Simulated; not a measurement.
# TiO2: a test of stability by relaxation, part 2 of 3

Aim: for TiO2, disturb the structure and relax it again.

DFT PBE, scalar-relativistic, plane waves, PAW. The steps go on from the part before.

## 6. Changing settings: xc_grid 1

Contents of input.yaml:

```yaml
crystal:
  lattice:
    - [-1.8995541282, 1.8996081835, 4.8494084377]
    - [1.8995637305, -1.8996537051, 4.8494300351]
    - [1.8995523996, 1.8996519765, -4.8494262729]
  atoms:
    - { symbol: Ti, position: [-7.92288e-05, 1.45967e-05, -7.4094e-05] }
    - { symbol: Ti, position: [0.7500894196, 0.2499945174, 0.5001004386] }
    - { symbol: O, position: [0.2064467709, 0.2064183846, -6.39802e-05] }
    - { symbol: O, position: [0.9565183993, 0.4564713952, 0.5000559418] }
    - { symbol: O, position: [0.5435428787, 0.0435776852, 0.5000442096] }
    - { symbol: O, position: [0.7934817603, 0.7935234207, -6.25158e-05] }
basis:
  ecutwfc: 420
  xc_grid: 1
kpoints:
  mp_grid: { grid: [8, 8, 8] }
hamiltonian:
  xc: pbe
scf:
  occupations: { method: gaussian, width: 0.05 }
output:
  forces: true
  eigenvalues: true
  stress: true
```

The run is started by

```sh
$ dft run input.yaml --threads 2 --pin off --max-ram 5120MiB --backend cpu --events-out ev --progress --plain --runs-dir out
```

Log:

```text
Warning: RAYON_NUM_THREADS=2 ignored (pool sized by the plan → 2); use --threads N
basis.fft_grid_basis auto: the FFT boxes are laid along the combinations [[1, 0, 1], [0, 1, 1], [-1, 0, 0]] of the cell's own vectors, 3.799, 3.799 and 5.544 Å long. The dense box has 27×27×40 points. Along the cell's own vectors, as sized, it would have 40×40×40, 2.19 times as many. basis.fft_grid_basis: typed keeps the cell's own vectors: state it where this run's energies or levels are differenced outside the engine with another run's, or held beside a run that keeps those vectors.
Engine: dft, x86_64-unknown-linux-gnu
Pseudopotentials: kind: paw
Pseudopotential: Ti, paw, valence charge 12, recommended cutoff 420 eV (normal), Ti.paw
Pseudopotential: O, paw, valence charge 6, recommended cutoff 420 eV (normal), O.paw
Functional definition: PBE
  parameter kappa = 0.804
  parameter beta = 0.06672455060314922
  exchange = pbe_x(kappa = kappa, mu = beta*pi^2/3)
  correlation = pbe_c(beta = beta)
Crystal: 6 atoms, lattice volume = 69.996 Å³
Basis set: ecut = 420 eV, 1365 PW (Γ), FFT grids on a1+a3, a2+a3, −a1
Bands: 30, of which v1, the nominal top of the filled ones, is band 24 counted from 1 (23 counted from 0)
Symmetry: 1 space group operations
Space group: P1 (ITA 1), of the structure as read, at distance tolerance 4.1e-5 Å
k-points: 260 of 512 (time reversal used)
Non-local potential: Ti, projectors of the file, l = 0: 3, l = 1: 2, l = 2: 3, l = 3: 1
Non-local potential: O, projectors of the file, l = 0: 2, l = 1: 2, l = 2: 1
PAW form: soft (Blöchl's): semilocal exchange-correlation on the pseudo side does not see the compensation charge
PAW one-centre angular grid: Ti, 590 points (default); XC on 64 Gauss nodes
PAW one-centre angular grid: O, 110 points (default); XC on 64 Gauss nodes
Initial density: superposition of atomic densities (neutral atoms: chi_scale 0, normalization atom), corrected by the library's trained network
Initial wavefunctions: pseudopotential atomic-orbital guess
Functional: x = pbe(κ = 0.804, μ = 0.2195149727645171), c = pbe(β = 0.06672455060314922)
SCF iter   1: F=—  HF=-7277.498080 eV  |F-HF|=—  |Δ(HF+E_count)|=         —  Δρ=3.23e-3  dr2=2.13e-3  ethr=1.77e-3  ⟨swp⟩=4.5  Hψ=31687  notcnv=0
preconditioner: auto → Resta (q_TF=auto, 2.562 Å⁻¹)  ε∞=8.0  [insulator: Δε(μ)=2.163 eV  Ē_g=9.506 eV  σ=0.050 eV  W_gap=1.00  n_scr=22 (ndim 8)  ℏωp=25.1 eV  f_vac=0.107  D(μ)=0.00/eV (n_scr^D=0)  ε∞_Penn≈8.0]
SCF iter   2: F=—  HF=-7277.499467 eV  |F-HF|=—  |Δ(HF+E_count)|=   1.39e-3  Δρ=1.73e-3  dr2=6.33e-4  ethr=4.44e-6  ⟨swp⟩=2.1  Hψ=13154  notcnv=0
SCF iter   3: F=—  HF=-7277.500139 eV  |F-HF|=—  |Δ(HF+E_count)|=   6.72e-4  Δρ=8.54e-4  dr2=3.73e-4  ethr=1.32e-6  ⟨swp⟩=2.0  Hψ=11526  notcnv=0  defer=1
automatic band count: iteration 3 solves 29 bands in place of 30: the levels show a gap, and the empty bands left out lie too high to hold charge; the band table lists the bands solved (type scf.n_extra_bands for more)
SCF iter   4: F=—  HF=-7277.500200 eV  |F-HF|=—  |Δ(HF+E_count)|=   6.17e-5  Δρ=1.51e-4  dr2=1.20e-5  ethr=7.77e-7  ⟨swp⟩=2.0  Hψ=10152  notcnv=0
SCF iter   5: F=—  HF=-7277.500221 eV  |F-HF|=—  |Δ(HF+E_count)|=   2.02e-5  Δρ=4.62e-5  dr2=1.15e-6  ethr=2.50e-8  ⟨swp⟩=2.2  Hψ=11630  notcnv=0
SCF iter   6: F=—  HF=-7277.500222 eV  |F-HF|=—  |Δ(HF+E_count)|=   1.12e-6  Δρ=1.45e-5  dr2=1.02e-7  ethr=2.39e-9  ⟨swp⟩=2.3  Hψ=11729  notcnv=0
SCF iter   7: F=-7277.500222 eV  HF=-7277.500222 eV  |F-HF|=4.51e-9  |Δ(HF+E_count)|=   2.55e-7  Δρ=3.93e-6  dr2=7.78e-9  ethr=2.08e-10  ⟨swp⟩=6.2  Hψ=26972  notcnv=0
SCF 1 converged in 7 iterations: F = -7277.500222 eV  dr2 = 7.78e-9
SCF converged after 7 iterations
Free energy (F): -7277.500222 eV
Harris-Foulkes:  -7277.500222 eV  (|F-HF|=4.51e-9)
Internal energy: -7277.500222 eV  (E = F + TS)
E sigma→0 (E₀):  -7277.500222 eV
Fermi energy:    8.019690 eV
--- Per-component energies (eV) ---
  E_band       = -471.337151
  E_kinetic    = 1244.853889
  E_local      = -3616.315707  (includes V_loc(G=0)·N_el)
  E_nonlocal   = 196.373162
  E_hartree    = 1401.145352
  E_xc         = -492.098768
  E_vxc        = -623.118853  (∫ρ·V_xc dr)
  E_paw        = -2721.732297  (= ΣΔE_a)
  E_vpaw       = -475.430515  (= ΣTr[D̂ρ^β])
  E_aug_tail   = 0.010156  (compensation charges beyond the density's cutoff)
  E_ewald      = -3289.736008
  E_smearing   = -0.000000  (= −TS)
  E_closure    = -0.000000  (closes the sum)
  Σ components = -7277.500222   (vs F -7277.500222, Δ=0.00e0)
--- Forces (eV/Å), atoms counted from 1 ---
  atom   1  Ti     0.00058651     0.00134176    -0.00035109
  atom   2  Ti    -0.00016043    -0.00097102     0.00068916
  atom   3  O      0.00023814     0.00069643     0.00141687
  atom   4  O      0.00058037    -0.00013112     0.00142375
  atom   5  O     -0.00004551     0.00014934    -0.00186033
  atom   6  O      0.00001837     0.00011673    -0.00129997
  max |Σ_I F_I| component: 1.22e-3 eV/Å
--- Stress (GPa, compression-positive) ---
       -0.018567       0.000066      -0.001552
        0.000066      -0.019753      -0.000639
       -0.001552      -0.000639       0.030699
  P = ⅓ Tr σ = -0.0025 GPa (-0.025 kbar)
--- Band table (eV; the first three rows and the last of 260) ---
  k-point 0: bands = ["-49.4303", "-49.3786", "-25.8706", "-25.6542", "-25.6542", "-25.5922", "-25.5922", "-25.5156", "-10.5828", "-9.5628", "-9.4899", "-9.1087", "3.0907", "3.1942", "3.1945", "3.5980", "4.9828", "4.9828", "5.0099", "6.1802", "6.1806", "6.1891", "6.5530", "6.5532", "9.0981", "9.7659", "10.9548", "10.9555", "10.9603"]
  k-point 1: bands = ["-49.4278", "-49.3800", "-25.8688", "-25.6791", "-25.6630", "-25.6065", "-25.5926", "-25.5117", "-10.4404", "-9.4794", "-9.4301", "-9.0723", "2.9053", "3.0307", "3.0720", "3.6254", "4.6962", "5.0899", "5.1555", "5.8690", "5.8762", "5.8910", "6.2660", "6.7098", "9.6863", "9.8466", "10.3893", "10.6801", "10.7271"]
  k-point 2: bands = ["-49.4208", "-49.3843", "-25.8641", "-25.7338", "-25.6830", "-25.6412", "-25.5890", "-25.5124", "-10.0666", "-9.2926", "-9.2748", "-8.9895", "2.4753", "2.7327", "3.0022", "3.8099", "4.2038", "4.5220", "4.6913", "5.0159", "5.2331", "6.0172", "6.3991", "6.7740", "9.8696", "10.0422", "10.4338", "10.6080", "10.6802"]
  k-point 259: bands = ["-49.4046", "-49.4045", "-25.6960", "-25.6959", "-25.6747", "-25.6746", "-25.5715", "-25.5715", "-10.0381", "-10.0379", "-9.3565", "-9.3562", "3.2717", "3.2720", "3.3431", "3.3434", "5.0040", "5.0042", "5.6431", "5.6433", "5.7395", "5.7398", "6.8716", "6.8717", "9.4211", "9.4213", "10.6823", "10.6828", "11.2424"]
```

It took 10 s on 2 threads of Intel Xeon 6975P-C (Granite Rapids), shared host; peak memory 0.68 GiB.

| run | ending | energy change | pressure (GPa) | gap (eV) | force (eV/Å) | cycles | time |
| --- | --- | --- | --- | --- | --- | --- | --- |
| step 5 | converged | 0 | 0.0 | 2.16 | 0.00 | - | 1.7 min |
| variant | converged | 0.0 meV/atom | 0.0 | 2.16 | 0.00 | 7 | 10 s |

Changing the numerical grids hardly moves the energy: 0.0 meV/atom.

## 7. The reference: the undisturbed cell on the scan's mesh

Contents of input.yaml:

```yaml
crystal:
  lattice:
    - [0.0, -3.7992225334, 0.0]
    - [-3.7992225334, 0.0, 0.0]
    - [0.0, 0.0, -9.6968969565]
  atoms:
    - { symbol: Ti, position: [0.0, 0.0, 0.0] }
    - { symbol: Ti, position: [0.5, 0.5, 0.5] }
    - { symbol: Ti, position: [0.0, 0.5, 0.25] }
    - { symbol: Ti, position: [0.5, 0.0, 0.75] }
    - { symbol: O, position: [0.5, 0.5, 0.2934932765] }
    - { symbol: O, position: [1.0, 1.0, 0.7934932765] }
    - { symbol: O, position: [0.0, 0.5, 0.0434932765] }
    - { symbol: O, position: [0.5, 0.0, 0.5434932765] }
    - { symbol: O, position: [0.0, 0.5, 0.4565067235] }
    - { symbol: O, position: [0.5, 0.0, 0.9565067235] }
    - { symbol: O, position: [0.5, 0.5, 0.7065067235] }
    - { symbol: O, position: [1.0, 1.0, 0.2065067235] }
basis:
  ecutwfc: 420
kpoints:
  mp_grid: { grid: [6, 6, 4] }
hamiltonian:
  xc: pbe
scf:
  occupations: { method: gaussian, width: 0.05 }
output:
  forces: true
  stress: true
  eigenvalues: true
  write_density: true
  write_potential: true
  elf: true
  volumetric_format: npy
```

The run is started by

```sh
$ dft run input.yaml --threads 2 --pin off --max-ram 5120MiB --backend cpu --events-out ev --progress --plain --runs-dir out
```

Log:

```text
Warning: RAYON_NUM_THREADS=2 ignored (pool sized by the plan → 2); use --threads N
Engine: dft, x86_64-unknown-linux-gnu
Pseudopotentials: kind: paw
Pseudopotential: Ti, paw, valence charge 12, recommended cutoff 420 eV (normal), Ti.paw
Pseudopotential: O, paw, valence charge 6, recommended cutoff 420 eV (normal), O.paw
Functional definition: PBE
  parameter kappa = 0.804
  parameter beta = 0.06672455060314922
  exchange = pbe_x(kappa = kappa, mu = beta*pi^2/3)
  correlation = pbe_c(beta = beta)
Crystal: 12 atoms, lattice volume = 139.966 Å³
Basis set: ecut = 420 eV, 2745 PW (Γ), exchange–correlation on 54×54×144 points (8 copies of the dense FFT grid, shifted against one another)
Bands: 60, of which v1, the nominal top of the filled ones, is band 48 counted from 1 (47 counted from 0)
Symmetry: 32 space group operations
Space group: I41/amd (ITA 141), of the structure as read, at distance tolerance 5.2e-5 Å
k-points: 30 of 144
Non-local potential: Ti, projectors of the file, l = 0: 3, l = 1: 2, l = 2: 3, l = 3: 1
Non-local potential: O, projectors of the file, l = 0: 2, l = 1: 2, l = 2: 1
PAW form: soft (Blöchl's): semilocal exchange-correlation on the pseudo side does not see the compensation charge
PAW one-centre angular grid: Ti, 590 points (default); XC on 64 Gauss nodes
PAW one-centre angular grid: O, 110 points (default); XC on 64 Gauss nodes
Initial density: superposition of atomic densities (neutral atoms: chi_scale 0, normalization atom), corrected by the library's trained network
Initial wavefunctions: pseudopotential atomic-orbital guess
Functional: x = pbe(κ = 0.804, μ = 0.2195149727645171), c = pbe(β = 0.06672455060314922)
SCF iter   1: F=—  HF=-14554.995787 eV  |F-HF|=—  |Δ(HF+E_count)|=         —  Δρ=3.25e-3  dr2=4.37e-3  ethr=1.77e-3  ⟨swp⟩=4.8  Hψ=6828  notcnv=0  defer=2
preconditioner: auto → Resta (q_TF=auto, 2.562 Å⁻¹)  ε∞=8.0  [insulator: Δε(μ)=2.183 eV  Ē_g=9.507 eV  σ=0.050 eV  W_gap=1.00  n_scr=46 (ndim 8)  ℏωp=25.1 eV  f_vac=0.107  D(μ)=0.00/eV (n_scr^D=0)  ε∞_Penn≈8.0]
SCF iter   2: F=—  HF=-14554.998535 eV  |F-HF|=—  |Δ(HF+E_count)|=   2.75e-3  Δρ=1.74e-3  dr2=1.32e-3  ethr=4.55e-6  ⟨swp⟩=2.0  Hψ=3013  notcnv=0  defer=2
SCF iter   3: F=—  HF=-14554.999785 eV  |F-HF|=—  |Δ(HF+E_count)|=   1.25e-3  Δρ=8.54e-4  dr2=6.63e-4  ethr=1.38e-6  ⟨swp⟩=2.0  Hψ=2583  notcnv=0  defer=2
SCF iter   4: F=—  HF=-14554.999988 eV  |F-HF|=—  |Δ(HF+E_count)|=   2.03e-4  Δρ=1.44e-4  dr2=2.26e-5  ethr=6.91e-7  ⟨swp⟩=2.0  Hψ=2273  notcnv=0  defer=2
SCF iter   5: F=—  HF=-14554.999911 eV  |F-HF|=—  |Δ(HF+E_count)|=   7.70e-5  Δρ=5.69e-5  dr2=3.31e-6  ethr=2.35e-8  ⟨swp⟩=2.0  Hψ=2938  notcnv=0  defer=2
SCF iter   6: F=—  HF=-14554.999914 eV  |F-HF|=—  |Δ(HF+E_count)|=   2.31e-6  Δρ=1.51e-5  dr2=2.13e-7  ethr=3.44e-9  ⟨swp⟩=2.0  Hψ=2432  notcnv=0  defer=2
SCF iter   7: F=-14554.999914 eV  HF=-14554.999914 eV  |F-HF|=1.19e-8  |Δ(HF+E_count)|=   5.07e-7  Δρ=3.74e-6  dr2=1.41e-8  ethr=1.04e-10  ⟨swp⟩=12.2  Hψ=11404  notcnv=0
SCF 1 converged in 7 iterations: F = -14554.999914 eV  dr2 = 1.41e-8
SCF converged after 7 iterations
Free energy (F): -14554.999914 eV
Harris-Foulkes:  -14554.999914 eV  (|F-HF|=1.19e-8)
Internal energy: -14554.999914 eV  (E = F + TS)
E sigma→0 (E₀):  -14554.999914 eV
Fermi energy:    8.011943 eV
--- Per-component energies (eV) ---
  E_band       = -942.475927
  E_kinetic    = 2489.739540
  E_local      = -7231.603439  (includes V_loc(G=0)·N_el)
  E_nonlocal   = 392.742357
  E_hartree    = 2801.869525
  E_xc         = -984.205760
  E_vxc        = -1246.249520  (∫ρ·V_xc dr)
  E_paw        = -5443.467321  (= ΣΔE_a)
  E_vpaw       = -950.866496  (= ΣTr[D̂ρ^β])
  E_aug_tail   = 0.020307  (compensation charges beyond the density's cutoff)
  E_ewald      = -6580.095124
  E_smearing   = -0.000000  (= −TS)
  E_closure    = -0.000000  (closes the sum)
  Σ components = -14554.999914   (vs F -14554.999914, Δ=0.00e0)
--- Forces (eV/Å), atoms counted from 1 ---
  atom   1  Ti    -0.00000000    -0.00000000     0.00000000
  atom   2  Ti    -0.00000000    -0.00000000     0.00000000
  atom   3  Ti    -0.00000000    -0.00000000     0.00000000
  atom   4  Ti    -0.00000000    -0.00000000     0.00000000
  atom   5  O      0.00000000     0.00000000    -0.00148510
  atom   6  O      0.00000000     0.00000000    -0.00148510
  atom   7  O      0.00000000    -0.00000000    -0.00148510
  atom   8  O      0.00000000    -0.00000000    -0.00148510
  atom   9  O     -0.00000000     0.00000000     0.00148510
  atom  10  O     -0.00000000     0.00000000     0.00148510
  atom  11  O      0.00000000    -0.00000000     0.00148510
  atom  12  O      0.00000000    -0.00000000     0.00148510
  max |Σ_I F_I| component: 4.72e-16 eV/Å
--- Stress (GPa, compression-positive) ---
       -0.000118       0.000000       0.000000
        0.000000      -0.000118       0.000000
        0.000000       0.000000       0.037241
  P = ⅓ Tr σ = 0.0123 GPa (0.123 kbar)
--- Band table (eV; the first three rows and the last of 30) ---
  k-point 0: bands = ["-49.4279", "-49.4020", "-49.4020", "-49.3760", "-25.8682", "-25.6935", "-25.6935", "-25.6723", "-25.6723", "-25.6519", "-25.6519", "-25.5898", "-25.5898", "-25.5691", "-25.5691", "-25.5130", "-10.5809", "-10.0359", "-10.0359", "-9.5616", "-9.4876", "-9.3551", "-9.3551", "-9.1073", "3.0936", "3.1976", "3.1976", "3.2753", "3.2753", "3.3457", "3.3457", "3.5998", "4.9848", "4.9848", "5.0064", "5.0064", "5.0122", "5.6456", "5.6456", "5.7413", "5.7413", "6.1830", "6.1830", "6.1918", "6.5549", "6.5549", "6.8736", "6.8736", "9.1000", "9.4234", "9.4234", "9.7685", "10.6846", "10.6846", "10.9559", "10.9559", "10.9618", "10.9618", "11.2427", "11.2427"]
  k-point 1: bands = ["-49.4259", "-49.4119", "-49.3921", "-49.3780", "-25.8551", "-25.7610", "-25.6699", "-25.6699", "-25.6556", "-25.6556", "-25.6251", "-25.5860", "-25.5860", "-25.5716", "-25.5716", "-25.5269", "-10.5390", "-10.2428", "-9.8327", "-9.5737", "-9.5024", "-9.4311", "-9.2688", "-9.1288", "3.1399", "3.2086", "3.2086", "3.2634", "3.2634", "3.3282", "3.3465", "3.5257", "4.9875", "4.9875", "5.0024", "5.0024", "5.1408", "5.5692", "5.7218", "5.7892", "5.7892", "6.0843", "6.0843", "6.0984", "6.6375", "6.6375", "6.8450", "6.8450", "9.1239", "9.2973", "9.5527", "9.7414", "10.7013", "10.7013", "10.8442", "10.8442", "11.0743", "11.0743", "11.2239", "11.2239"]
  k-point 2: bands = ["-49.4203", "-49.4203", "-49.3836", "-49.3836", "-25.8176", "-25.8176", "-25.6633", "-25.6633", "-25.6633", "-25.6633", "-25.5782", "-25.5782", "-25.5782", "-25.5782", "-25.5665", "-25.5665", "-10.4200", "-10.4200", "-9.6666", "-9.6666", "-9.4855", "-9.4855", "-9.1875", "-9.1875", "3.2357", "3.2357", "3.2357", "3.2357", "3.2445", "3.2445", "3.4050", "3.4050", "4.9944", "4.9944", "4.9944", "4.9944", "5.3885", "5.3885", "5.8920", "5.8920", "5.9184", "5.9184", "5.9184", "5.9184", "6.7613", "6.7613", "6.7613", "6.7613", "9.1927", "9.1927", "9.6650", "9.6650", "10.7543", "10.7543", "10.7543", "10.7543", "11.1670", "11.1670", "11.1670", "11.1670"]
  k-point 29: bands = ["-49.3981", "-49.3981", "-49.3981", "-49.3981", "-25.8299", "-25.8299", "-25.8299", "-25.8299", "-25.6974", "-25.6974", "-25.6974", "-25.6974", "-25.5479", "-25.5479", "-25.5479", "-25.5479", "-9.2608", "-9.2608", "-9.2608", "-9.2608", "-8.9543", "-8.9543", "-8.9543", "-8.9543", "2.7720", "2.7720", "2.7720", "2.7720", "2.8133", "2.8133", "2.8133", "2.8133", "3.2920", "3.2920", "3.2920", "3.2920", "4.1108", "4.1108", "4.1108", "4.1108", "5.4243", "5.4243", "5.4243", "5.4243", "6.7313", "6.7313", "6.7313", "6.7313", "10.4328", "10.4328", "10.4328", "10.4328", "10.4697", "10.4697", "10.4697", "10.4697", "11.7582", "11.7582", "11.7582", "11.7582"]
```

Run time: 4.7 s. Hardware: 2 threads of Intel Xeon 6975P-C (Granite Rapids), shared host; peak memory 0.59 GiB.

Density in a lattice plane of the grid's cell (edges 3.80 and 9.70 Å, at 0.000 of the third edge), which holds Ti and O.

Ten even steps from ' ' (0.01 e/Å³) to '@' (10.01 e/Å³):
```
++--  ..==##==..  --
        ..::..      
::..              ..
##==..  --++--  ..==
==::  ..##@@##..  ::
        --++--      
                    
        ..::..      
        ==##==      
        ::--::      
                    
                    
                    
                    
==::              ::
##==              ==
::..              ..
                    
++--              --
@@##..  ::--::  ..##
```
Columns run along the first of these edges and rows up along the second, over one cell in 10 and 20 even steps from the bottom left corner. Atoms in the plane (fractional): Ti at (0.00, 0.00), Ti at (0.50, 0.75), O at (1.00, 0.79), O at (0.50, 0.54), O at (0.50, 0.96), O at (1.00, 0.21).

ELF in the same plane.

Ten even steps from ' ' (0.00) to '@' (0.83):
```
##**::##%%==%%##::**
::....++@@@@@@++....
@@@@++..::--::..++@@
--%%%%::**##**::%%%%
%%@@++++++  ++++++@@
%%##..::######::..##
..    ..::::::..    
    --%%@@@@@@%%--  
    ++@@%%--%%@@++  
    --%%@@%%@@%%--  
      ==##%%##==    
        ......      
....              ..
%%##==          ==##
%%@@%%--      --%%@@
--%%@@++      ++@@%%
@@@@%%--      --%%@@
::::..    ..    ..::
####::::##%%##::::##
  ++==**@@@@@@**==++
```
Columns run along the first of these edges and rows up along the second, over one cell in 10 and 20 even steps from the bottom left corner. Atoms in the plane (fractional): Ti at (0.00, 0.00), Ti at (0.50, 0.75), O at (1.00, 0.79), O at (0.50, 0.54), O at (0.50, 0.96), O at (1.00, 0.21).

Both are smooth fields of the valence electrons: close to the nuclei they are not physical.

The highest ELF values outside the cores: 0.84 in the shell around O, 0.6 Å from O.

The cell is repeated 2 times, 12 atoms in all. Reference values: F = -14554.9999 eV; pressure 0.01 GPa; largest force 0.001 eV/Å; gap on the mesh 2.18 eV.

## 8. Breaking the symmetry

A zone-boundary wave of random shape, sigma 0.4 Å. Displacements in the unstrained cell, with the mean shift removed:

```csv
atom,ux (Å),uy (Å),uz (Å)
Ti1,-0.027,0.209,0.476
Ti2,0.027,-0.209,-0.476
Ti3,-0.587,0.083,-0.486
Ti4,0.587,-0.083,0.486
O5,-0.236,0.524,-0.146
O6,0.236,-0.524,0.146
O7,-0.352,-0.005,-0.492
O8,0.352,0.005,0.492
O9,0.029,-0.227,0.486
O10,-0.029,0.227,-0.486
O11,-0.055,0.523,0.222
O12,0.055,-0.523,-0.222
```

## 9. The disturbed cell, one point

Contents of input.yaml:

```yaml
crystal:
  lattice:
    - [0.0, -3.7992225334, 0.0]
    - [-3.7992225334, 0.0, 0.0]
    - [0.0, 0.0, -9.6968969565]
  atoms:
    - { symbol: Ti, position: [-0.0550321537, 0.0070509065, -0.0491020259] }
    - { symbol: Ti, position: [0.5550321537, 0.4929490935, 0.5491020259] }
    - { symbol: Ti, position: [-0.021820725, 0.6545103971, 0.3001304535] }
    - { symbol: Ti, position: [0.521820725, -0.1545103971, 0.6998695465] }
    - { symbol: O, position: [0.3619447266, 0.5621339854, 0.3085234763] }
    - { symbol: O, position: [1.1380552734, 0.9378660146, 0.7784630767] }
    - { symbol: O, position: [0.0014359357, 0.5926708906, 0.0942707547] }
    - { symbol: O, position: [0.4985640643, -0.0926708906, 0.4927157983] }
    - { symbol: O, position: [0.0598276747, 0.4923424561, 0.4063535319] }
    - { symbol: O, position: [0.4401723253, 0.0076575439, 1.0066599151] }
    - { symbol: O, position: [0.3622867102, 0.5146016995, 0.6836418437] }
    - { symbol: O, position: [1.1377132898, 0.9853983005, 0.2293716033] }
basis:
  ecutwfc: 420
kpoints:
  mp_grid: { grid: [6, 6, 4] }
hamiltonian:
  xc: pbe
scf:
  occupations: { method: gaussian, width: 0.05 }
output:
  forces: true
  stress: true
  eigenvalues: true
```

The run is started by

```sh
$ dft run input.yaml --threads 2 --pin off --max-ram 5120MiB --backend cpu --events-out ev --progress --plain --runs-dir out
```

Log (excerpt; [...] marks lines left out):

```text
Warning: RAYON_NUM_THREADS=2 ignored (pool sized by the plan → 2); use --threads N
[...]
Pseudopotentials: kind: paw
Pseudopotential: Ti, paw, valence charge 12, recommended cutoff 420 eV (normal), Ti.paw
Pseudopotential: O, paw, valence charge 6, recommended cutoff 420 eV (normal), O.paw
Functional definition: PBE
[...]
Crystal: 12 atoms, lattice volume = 139.966 Å³
[...]
  atom   5  O      4.67042237   -23.70670863     3.81180592
  atom   6  O     -2.43867580     7.72878470    -1.33296006
  atom   7  O      0.49921091     1.72889229     5.08537532
  atom   8  O     -6.22708738    -0.59162065    -1.77400230
[...]
--- Stress (GPa, compression-positive) ---
      100.383431       3.501634     -26.514822
        3.501631      62.820817      -4.433266
      -26.514822      -4.433259     111.193022
  P = ⅓ Tr σ = 91.4658 GPa (914.658 kbar)
--- Band table (eV; the first three rows and the last of 76) ---
[...]
```

It took 21 s on 2 threads of Intel Xeon 6975P-C (Granite Rapids), shared host; peak memory 0.73 GiB.

(Part 2 of 3 ends here.)
